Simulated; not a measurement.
**Zr2Al3: one candidate structure**

Aim: relax Zr2Al3 from this start, structure listed in a database for this formula (Fdd2, No. 43), and see where it ends.

Method: DFT PBE, scalar-relativistic, plane waves, PAW.

## (1) The system as given

It takes space group Fdd2 (No. 43, orthorhombic). Conventional cell: a = 9.581 Å, b = 13.935 Å, c = 5.565 Å, α = 90.00°, β = 90.00°, γ = 90.00°. Around Zr (site symmetry 1) lie 9 Al at 2.88 to 3.20 Å. Al (site symmetry 2) is surrounded by 4 Al at 2.63 to 2.68 Å and 4 Zr at 2.88 to 2.93 Å. Around Al (site symmetry 1) lie 4 Al at 2.63 to 2.78 Å and 6 Zr at 2.89 to 3.05 Å.

Structure file:

```
CELL_PARAMETERS angstrom
0.00000 6.96729 2.78263
4.79043 0.00000 2.78263
4.79043 6.96729 0.00000
ATOMIC_POSITIONS crystal
Zr 0.27229 0.74005 0.12233
Zr 0.74005 0.27229 0.86533
Zr 0.38467 0.12767 0.50995
Zr 0.12767 0.38467 0.97771
Al 0.86545 0.86545 0.13455
Al 0.11545 0.11545 0.38455
Al 0.68320 0.31394 0.54800
Al 0.31394 0.68320 0.45486
Al 0.79514 0.70200 0.93606
Al 0.70200 0.79514 0.56680
```

## (2) Probe: one point at the start

File input.yaml:

```yaml
crystal:
  lattice:
    - [0.0, 6.9672852106, 2.7826287598]
    - [4.7904304972, 0.0, 2.7826287598]
    - [4.7904304972, 6.9672852106, 0.0]
  atoms:
    - { symbol: Zr, position: [0.27229091, 0.74004792, 0.12233145] }
    - { symbol: Zr, position: [0.74004792, 0.27229091, 0.86532972] }
    - { symbol: Zr, position: [0.38467028, 0.12766855, 0.50995208] }
    - { symbol: Zr, position: [0.12766855, 0.38467028, 0.97770909] }
    - { symbol: Al, position: [0.86545271, 0.86545271, 0.13454729] }
    - { symbol: Al, position: [0.11545271, 0.11545271, 0.38454729] }
    - { symbol: Al, position: [0.68320097, 0.31394416, 0.54799946] }
    - { symbol: Al, position: [0.31394416, 0.68320097, 0.45485541] }
    - { symbol: Al, position: [0.79514459, 0.70200054, 0.93605584] }
    - { symbol: Al, position: [0.70200054, 0.79514459, 0.56679903] }
basis:
  ecutwfc: 420
kpoints:
  mp_grid: { grid: [4, 4, 4] }
hamiltonian:
  xc: pbe
scf:
  occupations: { method: gaussian, width: 0.1 }
  lower_state_search: "off"
output:
  forces: true
  stress: true
  eigenvalues: true
```

Command:

```bash
$ dft run input.yaml --threads 1 --pin off --max-ram 2560MiB --backend cpu --events-out ev --progress --plain --runs-dir out
```

What it wrote (excerpt; [...] marks lines left out):

```text
Warning: RAYON_NUM_THREADS=1 ignored (pool sized by the plan → 1); use --threads N
[...]
Pseudopotentials: kind: paw
Pseudopotential: Zr, paw, valence charge 12, recommended cutoff 420 eV (normal), Zr.paw
Pseudopotential: Al, paw, valence charge 3, recommended cutoff 420 eV (normal), Al.paw
Functional definition: PBE
[...]
Crystal: 10 atoms, lattice volume = 185.748 Å³
Basis set: ecut = 420 eV, 3659 PW (Γ), exchange–correlation on 108×80×120 points (8 copies of the dense FFT grid, shifted against one another)
Bands: 43, of which v1, the nominal top of the filled ones, is band 33 counted from 1 (32 counted from 0)
Symmetry: 4 space group operations
Space group: Fdd2 (ITA 43), of the structure as read, at distance tolerance 5.7e-5 Å
[...]
Entropy (-TS):   -0.025085 eV (-2.509 meV/atom)
Fermi energy:    10.671654 eV
[...]
--- Forces (eV/Å), atoms counted from 1 ---
  atom   1  Zr     0.05365769     0.03354428    -0.01381077
  atom   2  Zr    -0.05365769    -0.03354428    -0.01381077
  atom   3  Zr    -0.05365769     0.03354428    -0.01381077
  atom   4  Zr     0.05365769    -0.03354428    -0.01381077
  atom   5  Al     0.00000000     0.00000000     0.14243810
  atom   6  Al     0.00000000     0.00000000     0.14243810
  atom   7  Al     0.02281664    -0.04324644    -0.05741119
  atom   8  Al    -0.02281664     0.04324644    -0.05741119
[...]
--- Stress (GPa, compression-positive) ---
        1.181571       0.000000       0.000000
        0.000000       0.951941       0.000000
        0.000000       0.000000       1.125516
  P = ⅓ Tr σ = 1.0863 GPa (10.863 kbar)
--- Band table (eV; the first three rows and the last of 18) ---
[...]
```

Run time: 8.6 s. Hardware: 1 thread of Intel Xeon Platinum 8488C (Sapphire Rapids), shared host; peak memory 0.48 GiB.

Read-out: pressure 1.1 GPa, largest force 0.14 eV/Å, gap on this mesh none (metal). The gap decides the next run's mesh: 8×8×8 points.

## (3) Relaxing cell and atoms

input.yaml, as its differences from that of step 2:

```diff
@@ -19,3 +19,3 @@
 kpoints:
-  mp_grid: { grid: [4, 4, 4] }
+  mp_grid: { grid: [8, 8, 8] }
 hamiltonian:
@@ -24,3 +24,2 @@
   occupations: { method: gaussian, width: 0.1 }
-  lower_state_search: "off"
 output:
@@ -29 +28,6 @@
   eigenvalues: true
+relax:
+  adjacent_minimum: "off"
+  f_tol: 0.01
+  max_steps: 80
+  cell: { stress_tol: 0.05 }
```

Command:

```bash
$ dft run input.yaml --threads 1 --pin off --max-ram 2560MiB --backend cpu --events-out ev --progress --plain --runs-dir out
```

What it wrote:

```text
Warning: RAYON_NUM_THREADS=1 ignored (pool sized by the plan → 1); use --threads N
Engine: dft, x86_64-unknown-linux-gnu
Pseudopotentials: kind: paw
Pseudopotential: Zr, paw, valence charge 12, recommended cutoff 420 eV (normal), Zr.paw
Pseudopotential: Al, paw, valence charge 3, recommended cutoff 420 eV (normal), Al.paw
Functional definition: PBE
  parameter kappa = 0.804
  parameter beta = 0.06672455060314922
  exchange = pbe_x(kappa = kappa, mu = beta*pi^2/3)
  correlation = pbe_c(beta = beta)
Crystal: 10 atoms, lattice volume = 185.748 Å³
Basis set: ecut = 420 eV, 3659 PW (Γ), exchange–correlation on 108×80×120 points (8 copies of the dense FFT grid, shifted against one another)
Bands: 43, of which v1, the nominal top of the filled ones, is band 33 counted from 1 (32 counted from 0)
Symmetry: 4 space group operations
Space group: Fdd2 (ITA 43), of the structure as read, at distance tolerance 5.7e-5 Å
k-points: 95 of 512 (time reversal used)
Non-local potential: Zr, projectors of the file, l = 0: 3, l = 1: 2, l = 2: 2, l = 3: 2
Non-local potential: Al, projectors of the file, l = 0: 2, l = 1: 2, l = 2: 1
PAW form: soft (Blöchl's): semilocal exchange-correlation on the pseudo side does not see the compensation charge
PAW one-centre angular grid: Zr, 590 points (default); XC on 64 Gauss nodes
PAW one-centre angular grid: Al, 110 points (default); XC on 64 Gauss nodes
Initial density: superposition of atomic densities (neutral atoms: chi_scale 0, normalization atom), corrected by the library's trained network
Initial wavefunctions: pseudopotential atomic-orbital guess
Functional: x = pbe(κ = 0.804, μ = 0.2195149727645171), c = pbe(β = 0.06672455060314922)
SCF iter   1: F=—  HF=-19965.570901 eV  |F-HF|=—  |Δ(HF+E_count)|=         —  Δρ=2.40e-3  dr2=1.63e-2  ethr=1.77e-3  ⟨swp⟩=6.4  Hψ=18210  notcnv=0
preconditioner: auto → Kerker (q_TF=auto, 2.296 Å⁻¹)  [metal: Δε(μ)=0.009 eV  Ē_g=4.752 eV  σ=0.100 eV  W_gap=0.05  n_scr=32 (ndim 8)  ℏωp=15.9 eV  f_vac=0.000  D(μ)=5.27/eV (n_scr^D=32)]
SCF iter   2: F=—  HF=-19965.568706 eV  |F-HF|=—  |Δ(HF+E_count)|=   2.19e-3  Δρ=1.35e-3  dr2=4.28e-3  ethr=2.48e-5  ⟨swp⟩=2.1  Hψ=5946  notcnv=0
SCF iter   3: F=—  HF=-19965.568049 eV  |F-HF|=—  |Δ(HF+E_count)|=   6.58e-4  Δρ=2.73e-4  dr2=1.63e-4  ethr=6.48e-6  ⟨swp⟩=2.0  Hψ=5181  notcnv=0
SCF iter   4: F=—  HF=-19965.568016 eV  |F-HF|=—  |Δ(HF+E_count)|=   3.23e-5  Δρ=4.40e-5  dr2=3.18e-6  ethr=2.46e-7  ⟨swp⟩=2.1  Hψ=6133  notcnv=0
SCF iter   5: F=—  HF=-19965.568179 eV  |F-HF|=—  |Δ(HF+E_count)|=   1.63e-4  Δρ=7.85e-6  dr2=1.11e-7  ethr=4.82e-9  ⟨swp⟩=2.2  Hψ=5415  notcnv=0
SCF iter   6: F=-19965.568179 eV  HF=-19965.568179 eV  |F-HF|=1.53e-10  |Δ(HF+E_count)|=   9.90e-9  Δρ=1.24e-6  dr2=2.16e-9  ethr=1.52e-10  ⟨swp⟩=8.7  Hψ=14740  notcnv=0
SCF 1 converged in 6 iterations: F = -19965.568179 eV  dr2 = 2.16e-9
relax step   1: F+E_penalty+E_count = -19965.56817897 eV  Δ(F+E_penalty+E_count) = +0.000e0 eV  max|allowed force component| = 1.348e-1 eV/Å  Δτ_max = 0.0000 Å  P = +1.103 GPa  Ω = 185.748 Å³  (6 SCF iters, dr2 threshold 1.00e-7 eV, accepted)
Crystal: 10 atoms, lattice volume = 189.296 Å³
Basis set: ecut = 420 eV, 3691 PW (Γ), exchange–correlation on 108×80×120 points (8 copies of the dense FFT grid, shifted against one another)
Initial density: handed on by an earlier stage of this run
Initial wavefunctions: those handed on with the density
iter 1 solved again at ethr=2.13e-6 eV; its pass at ethr=3.10e-3 eV (dr2=1.41e-3 eV) is discarded
SCF iter   1: F=—  HF=-19965.572831 eV  |F-HF|=—  |Δ(HF+E_count)|=         —  Δρ=7.88e-4  dr2=1.43e-3  ethr=2.13e-6  ⟨swp⟩=1.2  Hψ=20147  notcnv=0
preconditioner: auto → Kerker (q_TF=auto, 2.289 Å⁻¹)  [metal: Δε(μ)=0.005 eV  Ē_g=4.700 eV  σ=0.100 eV  W_gap=0.03  n_scr=32 (ndim 8)  ℏωp=15.7 eV  f_vac=0.000  D(μ)=5.39/eV (n_scr^D=32)]
SCF iter   2: F=—  HF=-19965.572310 eV  |F-HF|=—  |Δ(HF+E_count)|=   5.21e-4  Δρ=4.58e-4  dr2=4.95e-4  ethr=2.13e-6  ⟨swp⟩=1.2  Hψ=4340  notcnv=0
SCF iter   3: F=—  HF=-19965.572280 eV  |F-HF|=—  |Δ(HF+E_count)|=   2.97e-5  Δρ=8.81e-5  dr2=2.08e-5  ethr=7.50e-7  ⟨swp⟩=2.1  Hψ=5159  notcnv=0
SCF iter   4: F=-19965.572274 eV  HF=-19965.572274 eV  |F-HF|=1.51e-7  |Δ(HF+E_count)|=   5.86e-6  Δρ=1.33e-5  dr2=3.70e-7  ethr=1.52e-9  ⟨swp⟩=5.0  Hψ=18486  notcnv=0
SCF 2 converged in 4 iterations: F = -19965.572274 eV  dr2 = 3.70e-7
relax step   2: F+E_penalty+E_count = -19965.57227432 eV  Δ(F+E_penalty+E_count) = -4.095e-3 eV  max|allowed force component| = 6.460e-2 eV/Å  Δτ_max = 0.0133 Å  P = -0.959 GPa  Ω = 189.296 Å³  energy of the carried Pulay correction = -9.533e-4 eV  (4 SCF iters, dr2 threshold 1.00e-6 eV, accepted)
Crystal: 10 atoms, lattice volume = 187.671 Å³
Basis set: ecut = 420 eV, 3671 PW (Γ), exchange–correlation on 108×80×120 points (8 copies of the dense FFT grid, shifted against one another)
iter 1 solved again at ethr=7.96e-7 eV; its pass at ethr=3.10e-3 eV (dr2=5.25e-4 eV) is discarded
SCF iter   1: F=—  HF=-19965.579299 eV  |F-HF|=—  |Δ(HF+E_count)|=         —  Δρ=3.84e-4  dr2=5.70e-4  ethr=7.96e-7  ⟨swp⟩=2.0  Hψ=18806  notcnv=0
preconditioner: auto → Kerker (q_TF=auto, 2.292 Å⁻¹)  [metal: Δε(μ)=0.014 eV  Ē_g=4.727 eV  σ=0.100 eV  W_gap=0.08  n_scr=32 (ndim 8)  ℏωp=15.8 eV  f_vac=0.000  D(μ)=5.37/eV (n_scr^D=32)]
SCF iter   2: F=—  HF=-19965.579193 eV  |F-HF|=—  |Δ(HF+E_count)|=   1.06e-4  Δρ=2.33e-4  dr2=2.01e-4  ethr=7.96e-7  ⟨swp⟩=1.0  Hψ=4085  notcnv=0
SCF iter   3: F=—  HF=-19965.579129 eV  |F-HF|=—  |Δ(HF+E_count)|=   6.37e-5  Δρ=3.64e-5  dr2=2.93e-6  ethr=3.05e-7  ⟨swp⟩=2.0  Hψ=5644  notcnv=0
SCF iter   4: F=-19965.579128 eV  HF=-19965.579128 eV  |F-HF|=1.62e-8  |Δ(HF+E_count)|=   1.12e-6  Δρ=4.92e-6  dr2=4.38e-8  ethr=1.52e-9  ⟨swp⟩=6.3  Hψ=16305  notcnv=0
SCF 3 converged in 4 iterations: F = -19965.579128 eV  dr2 = 4.38e-8
relax step   3: F+E_penalty+E_count = -19965.57912830 eV  Δ(F+E_penalty+E_count) = -6.854e-3 eV  max|allowed force component| = 3.187e-2 eV/Å  Δτ_max = 0.0062 Å  P = -0.045 GPa  Ω = 187.671 Å³  energy of the carried Pulay correction = -5.189e-4 eV  (4 SCF iters, dr2 threshold 1.00e-6 eV, accepted)
Crystal: 10 atoms, lattice volume = 187.618 Å³
Basis set: ecut = 420 eV, 3683 PW (Γ), exchange–correlation on 108×80×120 points (8 copies of the dense FFT grid, shifted against one another)
iter 1 solved again at ethr=7.89e-7 eV; its pass at ethr=3.10e-3 eV (dr2=5.21e-4 eV) is discarded
SCF iter   1: F=—  HF=-19965.579509 eV  |F-HF|=—  |Δ(HF+E_count)|=         —  Δρ=4.30e-4  dr2=5.86e-4  ethr=7.89e-7  ⟨swp⟩=2.0  Hψ=18318  notcnv=0
preconditioner: auto → Kerker (q_TF=auto, 2.292 Å⁻¹)  [metal: Δε(μ)=0.012 eV  Ē_g=4.728 eV  σ=0.100 eV  W_gap=0.07  n_scr=32 (ndim 8)  ℏωp=15.8 eV  f_vac=0.000  D(μ)=5.40/eV (n_scr^D=32)]
SCF iter   2: F=—  HF=-19965.579409 eV  |F-HF|=—  |Δ(HF+E_count)|=   9.97e-5  Δρ=2.51e-4  dr2=1.98e-4  ethr=7.89e-7  ⟨swp⟩=1.0  Hψ=4085  notcnv=0
SCF iter   3: F=—  HF=-19965.579354 eV  |F-HF|=—  |Δ(HF+E_count)|=   5.47e-5  Δρ=3.48e-5  dr2=3.75e-6  ethr=3.00e-7  ⟨swp⟩=2.0  Hψ=5361  notcnv=0
SCF iter   4: F=—  HF=-19965.579515 eV  |F-HF|=—  |Δ(HF+E_count)|=   1.61e-4  Δρ=7.11e-6  dr2=8.09e-8  ethr=5.68e-9  ⟨swp⟩=2.0  Hψ=5489  notcnv=0
SCF iter   5: F=-19965.579515 eV  HF=-19965.579515 eV  |F-HF|=1.67e-9  |Δ(HF+E_count)|=   1.33e-8  Δρ=1.64e-6  dr2=4.61e-9  ethr=9.62e-11  ⟨swp⟩=5.1  Hψ=13729  notcnv=0
SCF 4 converged in 5 iterations: F = -19965.579515 eV  dr2 = 4.61e-9
relax step   4: F+E_penalty+E_count = -19965.57951542 eV  Δ(F+E_penalty+E_count) = -3.871e-4 eV  max|allowed force component| = 1.238e-2 eV/Å  Δτ_max = 0.0071 Å  P = -0.011 GPa  Ω = 187.618 Å³  energy of the carried Pulay correction = -5.048e-4 eV  (5 SCF iters, dr2 threshold 6.35e-8 eV, accepted)
Crystal: 10 atoms, lattice volume = 187.586 Å³
iter 1 solved again at ethr=1.27e-7 eV; its pass at ethr=3.10e-3 eV (dr2=8.41e-5 eV) is discarded
SCF iter   1: F=—  HF=-19965.579567 eV  |F-HF|=—  |Δ(HF+E_count)|=         —  Δρ=1.86e-4  dr2=9.60e-5  ethr=1.27e-7  ⟨swp⟩=2.0  Hψ=18120  notcnv=0
preconditioner: auto → Kerker (q_TF=auto, 2.292 Å⁻¹)  [metal: Δε(μ)=0.011 eV  Ē_g=4.729 eV  σ=0.100 eV  W_gap=0.06  n_scr=32 (ndim 8)  ℏωp=15.8 eV  f_vac=0.000  D(μ)=5.40/eV (n_scr^D=32)]
SCF iter   2: F=—  HF=-19965.579558 eV  |F-HF|=—  |Δ(HF+E_count)|=   8.80e-6  Δρ=1.06e-4  dr2=3.25e-5  ethr=1.27e-7  ⟨swp⟩=1.0  Hψ=4085  notcnv=0
SCF iter   3: F=—  HF=-19965.579704 eV  |F-HF|=—  |Δ(HF+E_count)|=   1.46e-4  Δρ=1.41e-5  dr2=6.48e-7  ethr=4.92e-8  ⟨swp⟩=2.0  Hψ=5377  notcnv=0
SCF iter   4: F=-19965.579703 eV  HF=-19965.579703 eV  |F-HF|=3.16e-9  |Δ(HF+E_count)|=   2.42e-7  Δρ=3.05e-6  dr2=1.17e-8  ethr=6.48e-11  ⟨swp⟩=3.4  Hψ=16068  notcnv=0
SCF 5 converged in 4 iterations: F = -19965.579703 eV  dr2 = 1.17e-8
relax step   5: F+E_penalty+E_count = -19965.57970331 eV  Δ(F+E_penalty+E_count) = -1.879e-4 eV  max|allowed force component| = 4.369e-3 eV/Å  Δτ_max = 0.0022 Å  P = +0.001 GPa  Ω = 187.586 Å³  energy of the carried Pulay correction = -4.961e-4 eV  (4 SCF iters, dr2 threshold 4.28e-8 eV, accepted)
Initial wavefunctions: pseudopotential atomic-orbital guess (no wavefunctions were taken with the density)
iter 1 solved again at ethr=1.05e-7 eV; its pass at ethr=3.10e-3 eV (dr2=6.94e-5 eV) is discarded
SCF iter   1: F=—  HF=-19965.580076 eV  |F-HF|=—  |Δ(HF+E_count)|=         —  Δρ=1.30e-5  dr2=4.03e-8  ethr=1.05e-7  ⟨swp⟩=3.0  Hψ=29495  notcnv=0
preconditioner: auto → Kerker (q_TF=auto, 2.292 Å⁻¹)  [metal: Δε(μ)=0.011 eV  Ē_g=4.730 eV  σ=0.100 eV  W_gap=0.06  n_scr=32 (ndim 8)  ℏωp=15.8 eV  f_vac=0.000  D(μ)=5.40/eV (n_scr^D=32)]
SCF iter   2: F=—  HF=-19965.580241 eV  |F-HF|=—  |Δ(HF+E_count)|=   1.65e-4  Δρ=6.82e-6  dr2=1.02e-8  ethr=6.11e-11  ⟨swp⟩=2.0  Hψ=5836  notcnv=0
SCF iter   3: F=—  HF=-19965.580241 eV  |F-HF|=—  |Δ(HF+E_count)|=   9.93e-8  Δρ=7.50e-7  dr2=4.86e-10  ethr=1.54e-11  ⟨swp⟩=2.7  Hψ=7615  notcnv=0
SCF iter   4: F=-19965.580241 eV  HF=-19965.580241 eV  |F-HF|=0.00e0  |Δ(HF+E_count)|=  5.93e-10  Δρ=1.45e-7  dr2=3.33e-11  ethr=1.00e-12  ⟨swp⟩=6.3  Hψ=14927  notcnv=0
SCF 6 converged in 4 iterations: F = -19965.580241 eV  dr2 = 3.33e-11
relax step   6: F+E_penalty+E_count = -19965.58024063 eV  Δ(F+E_penalty+E_count) = -5.373e-4 eV  max|allowed force component| = 4.368e-3 eV/Å  Δτ_max = 0.0000 Å  P = +0.006 GPa  Ω = 187.586 Å³  stress off target by 2.88e-2 GPa  SCF on the basis re-selected at this cell (its energy is not comparable with the rows above)  (4 SCF iters)
basis re-selected at this cell: Δ(F+E_penalty+E_count) = -5.373e-4 eV, ΔP = +0.005 GPa vs the last step (what re-selecting the basis moved, of the pressure what is left beyond the Pulay correction that the steps carried, after the strain that the cell walked since its last selection, with what the two solves' SCF thresholds leave and, on support functions, any second-order correction that the steps lacked; it is no measure of the basis error at this ecutwfc). This SCF's stress stands 2.88e-2 GPa from its target on what of the cell is left free (relax.cell.stress_tol is 5.00e-2 GPa) and its largest allowed force component is 4.37e-3 eV/Å (relax.f_tol is 1.00e-2 eV/Å): within both
SCF converged after 4 iterations
Free energy (F): -19965.580241 eV
Harris-Foulkes:  -19965.580241 eV  (|F-HF|=0.00e0)
Internal energy: -19965.553248 eV  (E = F + TS)
E sigma→0 (E₀):  -19965.566744 eV
Entropy (-TS):   -0.026993 eV (-2.699 meV/atom)
Fermi energy:    10.577877 eV
--- Per-component energies (eV) ---
  E_band       = -419.476882
  E_kinetic    = 1468.396663
  E_local      = -3195.553842  (includes V_loc(G=0)·N_el)
  E_nonlocal   = 383.094916
  E_hartree    = 1104.077906
  E_xc         = -886.322587
  E_vxc        = -939.055572  (∫ρ·V_xc dr)
  E_paw        = -14621.545160  (= ΣΔE_a)
  E_vpaw       = -344.514909  (= ΣTr[D̂ρ^β])
  E_aug_tail   = 0.000085  (compensation charges beyond the density's cutoff)
  E_ewald      = -4217.701229
  E_smearing   = -0.026993  (= −TS)
  E_closure    = 0.000000  (closes the sum)
  Σ components = -19965.580241   (vs F -19965.580241, Δ=0.00e0)
--- Forces (eV/Å), atoms counted from 1 ---
  atom   1  Zr     0.00056699     0.00436836    -0.00312018
  atom   2  Zr    -0.00056699    -0.00436836    -0.00312018
  atom   3  Zr    -0.00056699     0.00436836    -0.00312018
  atom   4  Zr     0.00056699    -0.00436836    -0.00312018
  atom   5  Al    -0.00000000    -0.00000000    -0.00165530
  atom   6  Al     0.00000000     0.00000000    -0.00165530
  atom   7  Al    -0.00082389     0.00265268     0.00394822
  atom   8  Al     0.00082389    -0.00265268     0.00394822
  atom   9  Al     0.00082389     0.00265268     0.00394822
  atom  10  Al    -0.00082389    -0.00265268     0.00394822
  max |Σ_I F_I| component: 1.55e-6 eV/Å
--- Stress (GPa, compression-positive) ---
        0.010793      -0.000000      -0.000000
       -0.000000      -0.021717       0.000000
       -0.000000       0.000000       0.028801
  P = ⅓ Tr σ = 0.0060 GPa (0.060 kbar)
--- Band table (eV; the first three rows and the last of 95) ---
  k-point 0: bands = ["-37.8407", "-37.8170", "-37.8125", "-37.7960", "-15.9741", "-15.9740", "-15.9663", "-15.9510", "-15.9149", "-15.9141", "-15.8996", "-15.8792", "-15.7916", "-15.7873", "-15.7591", "-15.7314", "1.7623", "4.3556", "4.6710", "6.7140", "6.9104", "7.5887", "7.8932", "8.2988", "8.3306", "8.5411", "8.7972", "8.8390", "8.9807", "9.7468", "9.9827", "10.0771", "10.1693", "10.1741", "11.7728", "12.3683", "12.3940", "12.4142", "12.9288", "13.1715", "13.2737", "13.5452", "13.9286"]
  k-point 1: bands = ["-37.8392", "-37.8175", "-37.8121", "-37.7973", "-15.9857", "-15.9777", "-15.9680", "-15.9414", "-15.9231", "-15.9179", "-15.8907", "-15.8676", "-15.7940", "-15.7847", "-15.7580", "-15.7351", "1.8800", "4.2486", "4.8083", "6.5316", "6.8528", "7.1379", "7.8904", "8.3429", "8.4511", "8.6761", "8.8566", "9.0291", "9.1304", "9.6730", "9.9505", "10.0482", "10.2131", "10.2762", "11.6940", "12.1090", "12.2675", "12.3634", "12.9615", "13.2375", "13.3573", "13.5187", "13.9284"]
  k-point 2: bands = ["-37.8351", "-37.8184", "-37.8118", "-37.8008", "-15.9975", "-15.9861", "-15.9716", "-15.9422", "-15.9278", "-15.9135", "-15.8824", "-15.8534", "-15.7980", "-15.7786", "-15.7579", "-15.7384", "2.2152", "4.1193", "4.9218", "6.0754", "6.6205", "6.9750", "7.5318", "8.3389", "8.4197", "8.9153", "9.0802", "9.3129", "9.4056", "9.6336", "9.9191", "10.0822", "10.2892", "10.5284", "11.6224", "11.8710", "12.1573", "12.2567", "12.8959", "13.0880", "13.3033", "13.5857", "13.8819"]
  k-point 94: bands = ["-37.8262", "-37.8262", "-37.8068", "-37.8068", "-15.9924", "-15.9924", "-15.9635", "-15.9635", "-15.9410", "-15.9410", "-15.8445", "-15.8445", "-15.7829", "-15.7829", "-15.7521", "-15.7521", "3.6361", "3.6361", "4.4551", "4.4551", "6.8034", "6.8034", "8.4964", "8.4964", "8.6845", "8.6845", "9.3712", "9.3712", "9.4306", "9.4306", "10.2222", "10.2222", "10.2234", "10.2234", "11.8800", "11.8800", "12.5850", "12.5850", "13.0510", "13.0510", "13.2707", "13.2707", "13.4215"]
--- Relaxed structure (5 steps of the walk, 5 accepted, 1 SCFs on fresh bases) ---
  F+E_penalty+E_count = -19965.58024063 eV   max|allowed force component| = 4.368e-3 eV/Å   (the final SCF, on the basis selected at the relaxed cell)
  cell:  # Å, volume = 187.5858 Å³
    - [0.0, 6.979267584108371, 2.791727620920518]
    - [4.813790322555994, 0.0, 2.791727620920518]
    - [4.813790322555994, 6.979267584108371, 0.0]
  atoms:
    - { symbol: Zr, position: [0.2700534239000908, 0.7409601744890079, 0.12448310784253103] }
    - { symbol: Zr, position: [0.740960174489008, 0.2700534239000907, 0.8645032937683704] }
    - { symbol: Zr, position: [0.38549670623162974, 0.12551689215746892, 0.5090398255109921] }
    - { symbol: Zr, position: [0.12551689215746908, 0.38549670623162957, 0.9799465760999094] }
    - { symbol: Al, position: [0.8701347954656712, 0.8701347954656712, 0.12986520453432904] }
    - { symbol: Al, position: [0.12013479546567113, 0.12013479546567102, 0.3798652045343289] }
    - { symbol: Al, position: [0.6800795822371091, 0.31370869390812134, 0.5497806567848053] }
    - { symbol: Al, position: [0.31370869390812134, 0.6800795822371091, 0.4564310670699646] }
    - { symbol: Al, position: [0.7935689329300356, 0.7002193432151947, 0.9362913060918786] }
    - { symbol: Al, position: [0.7002193432151951, 0.7935689329300353, 0.5699204177628913] }
```

Run time: 5.3 min. Hardware: 1 thread of Intel Xeon Platinum 8488C (Sapphire Rapids), shared host; peak memory 0.87 GiB.

Relaxation path:

| step | E - E(step 1) (eV/cell) | largest force component (eV/Å) | pressure (GPa) | volume (Å³) |
| --- | --- | --- | --- | --- |
| 1 | 0.0000 | 0.1348 | 1.10 | 185.75 |
| 2 | -0.0041 | 0.0646 | -0.96 | 189.30 |
| 3 | -0.0109 | 0.0319 | -0.04 | 187.67 |
| 4 | -0.0113 | 0.0124 | -0.01 | 187.62 |
| 5 | -0.0115 | 0.0044 | 0.00 | 187.59 |
| 6 | -0.0121 | 0.0044 | 0.01 | 187.59 |

Step 1 is the start. Step 6 repeats the geometry before it on a plane-wave basis chosen anew for that cell, so its energy need not be comparable with the rows above.

Lengths and angles in the start's conventional setting:

|  | before | after | change |
| --- | --- | --- | --- |
| a (Å) | 9.581 | 9.628 | +0.5 % |
| b (Å) | 13.935 | 13.959 | +0.2 % |
| c (Å) | 5.565 | 5.583 | +0.3 % |
| volume (Å³/atom) | 18.57 | 18.76 | +1.0 % |
| shortest distance (Å) | 2.634 | 2.663 | +1.1 % |
| space group (0.01 Å) | Fdd2 | Fdd2 | same |

Forces and stress were held to the start's 4 operations: a distortion of lower symmetry was not tested.

(Continued in part 2 of 2.)
